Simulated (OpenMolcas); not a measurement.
# Au⁶⁺ among point charges: CASSCF and CASPT2 levels and susceptibility, part 2 of 2

How does a field of 6 point charges split the states of Au⁶⁺, and what χT follows?

OpenMolcas 26.06; ANO-RCC-VDZP, DKH2, active space 5 electrons in 5 orbitals (5d), orbitals: per spin and parity. Surroundings: 6 point charges of -1.7 e arranged as a trigonal prism (D3h), 2.12 Å from the ion, with a polar angle of 44.7° against the regular 49.1°.

## 7. CASPT2: IPEA 0.25, imaginary shift 0.1 (closed shells correlated: 4f 5s 5p)

Input file a.inp:

```
>>> COPY JOB001 $Project.JobIph
&CASPT2
Multistate=1 1
Frozen=23
IPEA=0.25
Imaginary=0.1
MaxIter=60
WThr=0.0 0.3 0.05
PrWF=0.5
NoMix
>>> COPY JOB002 $Project.JobIph
&CASPT2
Multistate=24 1 2 3 4 5 6 7 8 9 10 11 12 13 14 15 16 17 18 19 20 21 22
23 24
NoMult
Frozen=23
IPEA=0.25
Imaginary=0.1
MaxIter=60
WThr=0.0 0.3 0.05
PrWF=0.5
NoMix
>>> COPY JOB003 $Project.JobIph
&CASPT2
Multistate=75 1 2 3 4 5 6 7 8 9 10 11 12 13 14 15 16 17 18 19 20 21 22
23 24 25 26 27 28 29 30 31 32 33 34 35 36 37 38 39 40 41 42 43 44 45 46
47 48 49 50 51 52 53 54 55 56 57 58 59 60 61 62 63 64 65 66 67 68 69 70
71 72 73 74 75
NoMult
Frozen=23
IPEA=0.25
Imaginary=0.1
MaxIter=60
WThr=0.0 0.3 0.05
PrWF=0.5
NoMix
```

The program printed:

```text
Orbital specifications:
      -----------------------

      Symmetry species                           1
                                                 a
      Frozen orbitals                           23
      Inactive orbitals                         11
      Active orbitals                            5
      Secondary orbitals                        20
      Deleted orbitals                           0
      Number of basis functions                 59
Type of calculation                        SS-CASPT2
      Fock operator                              state-specific
      IPEA shift                                 0.25
      Real shift                                 0.00
      Imaginary shift                            0.10
      The input orbitals will be transformed to quasi-canonical
Reference energy:      -19000.2231120355
      E2 (Non-variational):      -0.1817060418
      Shift correction:          -0.0000551192
      E2 (Variational):          -0.1817611610
      Total energy:          -19000.4048731966
      Residual norm:              0.0000006685
      Reference weight:           0.97053
      Contributions to the CASPT2 correlation energy
      Active & Virtual Only:         -0.0314855940
      One Inactive Excited:          -0.0878919135
      Two Inactive Excited:          -0.0623285344
::    CASPT2 Root  1     Total energy: -19000.40487320
Orbital specifications:
      -----------------------

      Symmetry species                           1
                                                 a
      Frozen orbitals                           23
      Inactive orbitals                         11
      Active orbitals                            5
      Secondary orbitals                        20
      Deleted orbitals                           0
      Number of basis functions                 59
Type of calculation                        SS-CASPT2
      Fock operator                              state-specific
      IPEA shift                                 0.25
      Real shift                                 0.00
      Imaginary shift                            0.10
      The input orbitals will be transformed to quasi-canonical
Reference energy:      -19000.0898448577
      E2 (Non-variational):      -0.1893302688
      Shift correction:          -0.0000627187
      E2 (Variational):          -0.1893929874
      Total energy:          -19000.2792378452
      Residual norm:              0.0000002805
      Reference weight:           0.96871
      Contributions to the CASPT2 correlation energy
      Active & Virtual Only:         -0.0342482961
      One Inactive Excited:          -0.0914196577
      Two Inactive Excited:          -0.0636623150
Reference energy:      -19000.0898211459
      E2 (Non-variational):      -0.1893317529
      Shift correction:          -0.0000627148
      E2 (Variational):          -0.1893944677
      Total energy:          -19000.2792156136
      Residual norm:              0.0000002805
      Reference weight:           0.96871
      Contributions to the CASPT2 correlation energy
      Active & Virtual Only:         -0.0342539172
      One Inactive Excited:          -0.0914151314
      Two Inactive Excited:          -0.0636627043
::    CASPT2 Root  1     Total energy: -19000.27923785
::    CASPT2 Root  2     Total energy: -19000.27921561
::    CASPT2 Root  3     Total energy: -19000.27601753
::    CASPT2 Root  4     Total energy: -19000.27601752
::    CASPT2 Root  5     Total energy: -19000.27294827
::    CASPT2 Root  6     Total energy: -19000.27298153
::    CASPT2 Root  7     Total energy: -19000.26584363
::    CASPT2 Root  8     Total energy: -19000.26611182
::    CASPT2 Root  9     Total energy: -19000.26620910
::    CASPT2 Root 10     Total energy: -19000.25781960
::    CASPT2 Root 11     Total energy: -19000.25781962
::    CASPT2 Root 12     Total energy: -19000.24700526
::    CASPT2 Root 13     Total energy: -19000.24694079
::    CASPT2 Root 14     Total energy: -19000.24801875
::    CASPT2 Root 15     Total energy: -19000.23710295
::    CASPT2 Root 16     Total energy: -19000.22801201
::    CASPT2 Root 17     Total energy: -19000.22801205
::    CASPT2 Root 18     Total energy: -19000.17746906
::    CASPT2 Root 19     Total energy: -19000.16406030
::    CASPT2 Root 20     Total energy: -19000.16406030
::    CASPT2 Root 21     Total energy: -19000.16272925
::    CASPT2 Root 22     Total energy: -19000.16272545
::    CASPT2 Root 23     Total energy: -19000.16257779
::    CASPT2 Root 24     Total energy: -19000.16262212
Orbital specifications:
      -----------------------

      Symmetry species                           1
                                                 a
      Frozen orbitals                           23
      Inactive orbitals                         11
      Active orbitals                            5
      Secondary orbitals                        20
      Deleted orbitals                           0
      Number of basis functions                 59
Type of calculation                        SS-CASPT2
      Fock operator                              state-specific
      IPEA shift                                 0.25
      Real shift                                 0.00
      Imaginary shift                            0.10
      The input orbitals will be transformed to quasi-canonical
Reference energy:      -19000.0251112655
      E2 (Non-variational):      -0.1887295819
      Shift correction:          -0.0000600461
      E2 (Variational):          -0.1887896279
      Total energy:          -19000.2139008935
      Residual norm:              0.0000001618
      Reference weight:           0.96917
      Contributions to the CASPT2 correlation energy
      Active & Virtual Only:         -0.0326664363
      One Inactive Excited:          -0.0942821658
      Two Inactive Excited:          -0.0617809798
Reference energy:      -19000.0251112647
      E2 (Non-variational):      -0.1887507808
      Shift correction:          -0.0000600927
      E2 (Variational):          -0.1888108734
      Total energy:          -19000.2139221382
      Residual norm:              0.0000001619
      Reference weight:           0.96916
      Contributions to the CASPT2 correlation energy
      Active & Virtual Only:         -0.0326739274
      One Inactive Excited:          -0.0942958551
      Two Inactive Excited:          -0.0617809982
::    CASPT2 Root  1     Total energy: -19000.21390089
::    CASPT2 Root  2     Total energy: -19000.21392214
::    CASPT2 Root  3     Total energy: -19000.21126954
::    CASPT2 Root  4     Total energy: -19000.21126599
::    CASPT2 Root  5     Total energy: -19000.21071047
::    CASPT2 Root  6     Total energy: -19000.21070960
::    CASPT2 Root  7     Total energy: -19000.20997289
::    CASPT2 Root  8     Total energy: -19000.20509400
::    CASPT2 Root  9     Total energy: -19000.20514338
::    CASPT2 Root 10     Total energy: -19000.20188396
::    CASPT2 Root 11     Total energy: -19000.20188397
::    CASPT2 Root 12     Total energy: -19000.20229377
::    CASPT2 Root 13     Total energy: -19000.20229369
::    CASPT2 Root 14     Total energy: -19000.19577410
::    CASPT2 Root 15     Total energy: -19000.19575220
::    CASPT2 Root 16     Total energy: -19000.19555201
::    CASPT2 Root 17     Total energy: -19000.19553292
::    CASPT2 Root 18     Total energy: -19000.19211083
::    CASPT2 Root 19     Total energy: -19000.19211075
::    CASPT2 Root 20     Total energy: -19000.18929695
::    CASPT2 Root 21     Total energy: -19000.18929683
::    CASPT2 Root 22     Total energy: -19000.18754766
::    CASPT2 Root 23     Total energy: -19000.18752302
::    CASPT2 Root 24     Total energy: -19000.18196536
::    CASPT2 Root 25     Total energy: -19000.18198576
::    CASPT2 Root 26     Total energy: -19000.17944661
::    CASPT2 Root 27     Total energy: -19000.17944506
::    CASPT2 Root 28     Total energy: -19000.17557969
::    CASPT2 Root 29     Total energy: -19000.17022883
::    CASPT2 Root 30     Total energy: -19000.17022416
```

Time for this run: 18 s (1 thread of Arm Neoverse V2, shared host).

SS-CASPT2: lowest energy less the reference's lowest, -0.1818 hartree; reference weights 0.963 to 0.971.

Spin-free states, with their symmetry labels:

| state | degeneracy | E (cm-1) | free-ion L (%) |
| --- | --- | --- | --- |
| 6A1 | 1 | 0 | S (100) |
| 4A2 | 1 | 27574 | G (89) |
| 4A1 | 1 | 27579 | G (89) |
| 4E | 2 | 28281 | G (63) |
| 4E | 2 | 28951 | G (88) |
| 4E | 2 | 30444 | G (100) |
| 4A1 | 1 | 30513 | G (100) |
| 4E | 2 | 32275 | D (38) |
| 4A2 | 1 | 34426 | P (100) |
| 4E | 2 | 34655 | D (85) |
| 4A1 | 1 | 36821 | D (100) |
| 4E | 2 | 38817 | P (52) |
| 2E | 2 | 41911 | I (78) |
| 2A1 | 1 | 42491 | I (85) |
| 2A2 | 1 | 42492 | I (85) |
| 2E | 2 | 42614 | I (91) |
| 2A1 | 1 | 42776 | I (92) |
| 2E | 2 | 43841 | I (93) |
| doublet | 2 | 44461 | I (100) |
| 2E | 2 | 44551 | I (100) |
| 2A1 | 1 | 45892 | F (63) |
| 2A2 | 1 | 45897 | F (63) |
| 2E | 2 | 45943 | D (55) |
| 2E | 2 | 46696 | F (55) |

With spin-orbit coupling:

```csv
E (cm-1),Degeneracy,Label,2S+1,g
0,2,E1/2,6,0.00 0.00 9.25
810,2,E3/2,6,0.00 0.00 5.67
980,2,E1/2,6,1.89 5.68 5.68
16870,2,E1/2,4,0.00 0.00 6.00
21900,2,E3/2,4,0.00 0.00 3.37
22380,2,E1/2,4,1.01 2.98 2.98
25560,2,E1/2,4,0.00 0.00 8.53
26550,2,E3/2,4,0.00 0.00 3.27
27850,2,E1/2,4,0.00 0.00 5.82
28160,2,E3/2,4,0.00 0.00 11.47
29240,2,E1/2,4,0.00 0.00 8.97
30090,2,E1/2,4,0.00 0.00 6.47
30140,2,E1/2,4,1.46 3.97 3.97
30720,2,E3/2,4,0.00 0.00 3.35
31080,2,E1/2,4,0.58 0.58 0.61
31170,2,E3/2,4,0.00 0.00 4.07
31680,2,E1/2,4,1.13 6.30 6.30
32100,2,E1/2,4,0.00 0.00 13.23
32140,2,E3/2,4,0.00 0.00 3.32
33060,2,E1/2,4,0.00 0.00 6.11
33140,2,E1/2,4,0.91 2.34 2.34
33710,2,E3/2,4,0.00 0.00 9.84
33880,2,E1/2,4,0.01 0.01 3.79
34270,2,E1/2,4,0.01 0.01 6.70
```

Powder χT (cm³ K/mol): 2.68 at 2 K, 2.68 at 5 K, 2.69 at 10 K, 2.71 at 20 K, 2.77 at 50 K, 2.86 at 100 K, 2.95 at 150 K, 3.04 at 200 K, 3.13 at 250 K, 3.22 at 300 K.

## 8. The methods side by side

A. CASSCF
B. SS-CASPT2, IPEA 0.25, imaginary shift 0.1 (closed shells correlated: 4f 5s 5p)

| method | ground state | first gap with spin-orbit (cm-1) | χT at 300 K |
| --- | --- | --- | --- |
| A | 6A1 | 757.4 | 3.33 |
| B | 6A1 | 809.4 | 3.22 |

## 9. Summary of results

The summary covers parts 1 to 2.

| quantity | value |
| --- | --- |
| method | SS-CASPT2, IPEA 0.25, imaginary shift 0.1 (closed shells correlated: 4f 5s 5p) |
| spin-free ground state | 6A1, 1-fold in its orbital part |
| lowest level | 2-fold E1/2, g = 0.00, 0.00, 9.25 |
| next level | 809.4 cm⁻¹ |
| χT at 300 K | 3.22 cm³ K/mol |
| effective moment at 300 K | 5.07 μB |

Cost by method:

| method | time of its own steps | time with the reference |
| --- | --- | --- |
| A. CASSCF | 22 s | 22 s |
| B. SS-CASPT2, IPEA 0.25, imaginary shift 0.1, +4f 5s 5p | 18 s | 40 s |

Times are of one thread on a shared host.

In words: The spin-free ground state (6A1) comes to 100 % from free-ion S terms and keeps the highest spin of the shell. χT at 300 K is 3.22, against 4.39 cm³ K/mol for the spin alone, so spin-orbit coupling lowers it. An active space of the d shell alone favours high spin; real ions in strong fields can be low spin. CASPT2 does not keep the components of a term degenerate, and the means are used. The field of point charges can differ much from that of real complexes. With metal d orbitals alone active, the gaps between spin states are rough; where two lie within a few thousand cm-1, their order is open. This is an electrostatic model: the charges have no orbitals.
